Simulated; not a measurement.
# B2O: a line through an energy map, part 2 of 2

Aim: follow the energy of B₂O (P-3m1, No. 164; 6 atoms in the cell) along one coordinate, shift of B3 along [0 0 1], with the other held at volume per atom at fixed shape = 10.319 Å³.

DFT PBE+D3(BJ), scalar-relativistic, plane waves, PAW.

### 10 Grid point (0.113 Å, 10.319 Å³)

Contents of input.yaml:

```yaml
crystal:
  lattice:
    - [2.6592436964, 0.0, 0.0]
    - [-1.3296218482, 2.3029725959, 0.0]
    - [0.0, 0.0, 10.1097858032]
  atoms:
    - { symbol: B, position: [0.0, 0.0, 0.4099026039] }
    - { symbol: B, position: [0.0, 0.0, 0.5900973961] }
    - { symbol: B, position: [0.6666666667, 0.3333333333, 0.0410639789] }
    - { symbol: B, position: [0.3333333333, 0.6666666667, 0.9589360211] }
    - { symbol: O, position: [0.6666666667, 0.3333333333, 0.3525784977] }
    - { symbol: O, position: [0.3333333333, 0.6666666667, 0.6474215023] }
basis:
  ecutwfc: 520.0
kpoints:
  mp_grid: { grid: [18, 18, 4] }
hamiltonian:
  xc: pbe
  dispersion: d3bj
scf:
  occupations: { method: gaussian, width: 0.15 }
output:
  forces: true
  stress: true
  eigenvalues: true
```

Started as:

```
> dft run input.yaml --threads 2 --pin off --max-ram 4096MiB --backend cpu --events-out ev --progress --plain --runs-dir out
```

Output, cut to the lines that bear on the results:

```text
Warning: RAYON_NUM_THREADS=2 ignored (pool sized by the plan → 2); use --threads N
[...]
Pseudopotentials: kind: paw
Pseudopotential: B, paw, valence charge 3, recommended cutoff 420 eV (normal), B.paw
Pseudopotential: O, paw, valence charge 6, recommended cutoff 420 eV (normal), O.paw
Functional definition: PBE
[...]
Crystal: 6 atoms, lattice volume = 61.914 Å³
Basis set: ecut = 520 eV, 1645 PW (Γ), exchange–correlation on 40×40×160 points (8 copies of the dense FFT grid, shifted against one another)
Bands: 18, of which v1, the nominal top of the filled ones, is band 12 counted from 1 (11 counted from 0)
Symmetry: 12 space group operations
Space group: P-3m1 (ITA 164), of the structure as read, at distance tolerance 4.0e-5 Å
k-points: 138 of 1296
[...]
SCF iter   1: F=—  HF=-1756.229589 eV  |F-HF|=—  |Δ(HF+E_count)|=         —  Δρ=5.76e-3  dr2=1.05e-2  ethr=1.77e-3  ⟨swp⟩=5.3  Hψ=12301  notcnv=0
[...]
SCF converged after 7 iterations
Free energy (F): -1756.231839 eV
[...]
E sigma→0 (E₀):  -1756.223003 eV
Entropy (-TS):   -0.017671 eV (-2.945 meV/atom)
Fermi energy:    5.925197 eV
[...]
--- Forces (eV/Å), atoms counted from 1 ---
  atom   1  B      0.00000000     0.00000000     0.22727568
  atom   2  B      0.00000000    -0.00000000    -0.22727568
  atom   3  B      0.00000000     0.00000000    -2.44123081
  atom   4  B      0.00000000    -0.00000000     2.44123081
  atom   5  O      0.00000000     0.00000000     0.93540913
  atom   6  O      0.00000000    -0.00000000    -0.93540913
[...]
--- Stress (GPa, compression-positive) ---
      -27.606146       0.000000       0.000000
        0.000000     -27.606146      -0.000000
        0.000000      -0.000000     -13.872363
  P = ⅓ Tr σ = -23.0282 GPa (-230.282 kbar)
--- Band table (eV; the first three rows and the last of 138) ---
  k-point 0: bands = ["-17.5006", "-17.0938", "-6.4942", "-4.6540", "-0.7418", "0.1430", "0.1430", "0.2324", "0.2324", "1.6018", "3.3995", "7.7209", "8.4527", "9.4292", "9.7252", "9.7252", "11.0268", "11.0268"]
[...]
```

Wall time 5.4 s (2 threads of Arm Neoverse V1, shared host); peak memory 0.44 GiB.

Energy on the map's scale: 159 meV/atom.

### 11 The run at (0.151 Å, 10.319 Å³)

Changes to input.yaml since step 10:

```diff
@@ -8,4 +8,4 @@
     - { symbol: B, position: [0.0, 0.0, 0.5900973961] }
-    - { symbol: B, position: [0.6666666667, 0.3333333333, 0.0410639789] }
-    - { symbol: B, position: [0.3333333333, 0.6666666667, 0.9589360211] }
+    - { symbol: B, position: [0.6666666667, 0.3333333333, 0.0449698764] }
+    - { symbol: B, position: [0.3333333333, 0.6666666667, 0.9550301236] }
     - { symbol: O, position: [0.6666666667, 0.3333333333, 0.3525784977] }
@@ -25 +25,5 @@
   eigenvalues: true
+  write_density: true
+  write_potential: true
+  elf: true
+  volumetric_format: npy
```

Started as:

```
> dft run input.yaml --threads 2 --pin off --max-ram 4096MiB --backend cpu --events-out ev --progress --plain --runs-dir out
```

Output, cut to the lines that bear on the results:

```text
[...]
SCF converged after 7 iterations
Free energy (F): -1756.029139 eV
[...]
E sigma→0 (E₀):  -1756.022672 eV
Entropy (-TS):   -0.012934 eV (-2.156 meV/atom)
Fermi energy:    6.061814 eV
[...]
--- Forces (eV/Å), atoms counted from 1 ---
  atom   1  B      0.00000000     0.00000000     0.22168850
  atom   2  B     -0.00000000    -0.00000000    -0.22168850
  atom   3  B      0.00000000     0.00000000    -2.70489378
  atom   4  B      0.00000000    -0.00000000     2.70489378
  atom   5  O      0.00000000     0.00000000     0.94421832
  atom   6  O     -0.00000000    -0.00000000    -0.94421832
[...]
--- Stress (GPa, compression-positive) ---
      -29.323776       0.000000       0.000000
        0.000000     -29.323776      -0.000000
       -0.000000      -0.000000     -14.960622
  P = ⅓ Tr σ = -24.5361 GPa (-245.361 kbar)
--- Band table (eV; the first three rows and the last of 138) ---
  k-point 0: bands = ["-17.4777", "-17.0709", "-6.4244", "-4.6314", "-0.7420", "0.1658", "0.1658", "0.2552", "0.2552", "1.5783", "3.3947", "7.3608", "8.4817", "9.4251", "10.0459", "10.0459", "11.0500", "11.0500"]
[...]
```

Wall time 7.5 s (2 threads of Arm Neoverse V1, shared host); peak memory 0.44 GiB.

On the map this point reads 193 meV/atom.

### 12 Grid point (0.189 Å, 10.319 Å³)

Changes to input.yaml since step 11:

```diff
@@ -8,4 +8,4 @@
     - { symbol: B, position: [0.0, 0.0, 0.5900973961] }
-    - { symbol: B, position: [0.6666666667, 0.3333333333, 0.0449698764] }
-    - { symbol: B, position: [0.3333333333, 0.6666666667, 0.9550301236] }
+    - { symbol: B, position: [0.6666666667, 0.3333333333, 0.0488757739] }
+    - { symbol: B, position: [0.3333333333, 0.6666666667, 0.9511242261] }
     - { symbol: O, position: [0.6666666667, 0.3333333333, 0.3525784977] }
@@ -25,5 +25 @@
   eigenvalues: true
-  write_density: true
-  write_potential: true
-  elf: true
-  volumetric_format: npy
```

Started as:

```
> dft run input.yaml --threads 2 --pin off --max-ram 4096MiB --backend cpu --events-out ev --progress --plain --runs-dir out
```

Output, cut to the lines that bear on the results:

```text
Warning: RAYON_NUM_THREADS=2 ignored (pool sized by the plan → 2); use --threads N
[...]
[... 4 set-up lines as earlier in the session ...]
[...]
Crystal: 6 atoms, lattice volume = 61.914 Å³
Basis set: ecut = 520 eV, 1645 PW (Γ), exchange–correlation on 40×40×160 points (8 copies of the dense FFT grid, shifted against one another)
Bands: 18, of which v1, the nominal top of the filled ones, is band 12 counted from 1 (11 counted from 0)
[... 2 set-up lines as earlier in the session ...]
k-points: 138 of 1296
[...]
SCF iter   1: F=—  HF=-1755.803255 eV  |F-HF|=—  |Δ(HF+E_count)|=         —  Δρ=5.47e-3  dr2=1.44e-2  ethr=1.77e-3  ⟨swp⟩=5.0  Hψ=12107  notcnv=0
[...]
SCF converged after 7 iterations
Free energy (F): -1755.803737 eV
[...]
E sigma→0 (E₀):  -1755.798445 eV
Entropy (-TS):   -0.010585 eV (-1.764 meV/atom)
Fermi energy:    6.227505 eV
[...]
--- Forces (eV/Å), atoms counted from 1 ---
  atom   1  B     -0.00000000     0.00000000     0.21472075
  atom   2  B      0.00000000    -0.00000000    -0.21472075
  atom   3  B      0.00000000     0.00000000    -2.97898776
  atom   4  B     -0.00000000    -0.00000000     2.97898776
  atom   5  O      0.00000000     0.00000000     0.95433588
  atom   6  O      0.00000000    -0.00000000    -0.95433588
[...]
--- Stress (GPa, compression-positive) ---
      -30.412421       0.000000       0.000000
        0.000000     -30.412421      -0.000000
        0.000000      -0.000000     -16.185854
  P = ⅓ Tr σ = -25.6702 GPa (-256.702 kbar)
--- Band table (eV; the first three rows and the last of 138) ---
  k-point 0: bands = ["-17.4722", "-17.0653", "-6.2839", "-4.6251", "-0.7591", "0.1714", "0.1714", "0.2608", "0.2608", "1.5636", "3.3707", "7.0487", "8.4941", "9.4172", "10.4147", "10.4147", "11.0559", "11.0559"]
[...]
```

Wall time 5.4 s (2 threads of Arm Neoverse V1, shared host); peak memory 0.44 GiB.

Energy on the map's scale: 230 meV/atom.

### 13 Results

The summary covers parts 1 to 2.

```
shift of B3 along [0 0 1], its symmetry partners moved as symmetry demands (measured in the relaxed cell) (Å)  step  energy (meV/atom)  slope (meV/atom per Å)  pressure (GPa)  largest force on an atom (eV/Å)
                                                                                                       −0.189     3                 37                     −11            −8.1                             0.90
                                                                                                       −0.151     4                 38                      51            −9.5                             0.90
                                                                                                       −0.113     5                 42                     150           −11.2                             0.90
                                                                                                       −0.076     6                 49                     260           −13.2                             0.90
                                                                                                       −0.038     –                 61                     375           −15.4                             1.08
                                                                                                        0.000     7                 78                     509           −17.4                             1.46
                                                                                                        0.038     8                100                     672           −19.4                             1.93
                                                                                                        0.076     9                128                     784           −21.3                             2.25
                                                                                                        0.113    10                159                     850           −23.0                             2.44
                                                                                                        0.151    11                193                     942           −24.5                             2.71
                                                                                                        0.189    12                230                    1037           −25.7                             2.98
```

Energies count from the relaxed crystal. Rows without a step come from runs not printed here or follow by symmetry. Slopes come from the forces (and the stress, where the cell changes), not from differences of energies.

In words: The lowest point computed is at the end of the line, −0.189 Å, but the slope there points inward, so the minimum lies between it and the next point. The highest point computed, at 0.189 Å, lies 193 meV/atom above the lowest. This is one cut through a surface in two coordinates; the map's lowest point lies off it. With the other coordinates free, the energies away from the reference would be the same or lower. Spin polarisation is off in the runs that give these values; a magnetic solution could lie lower.
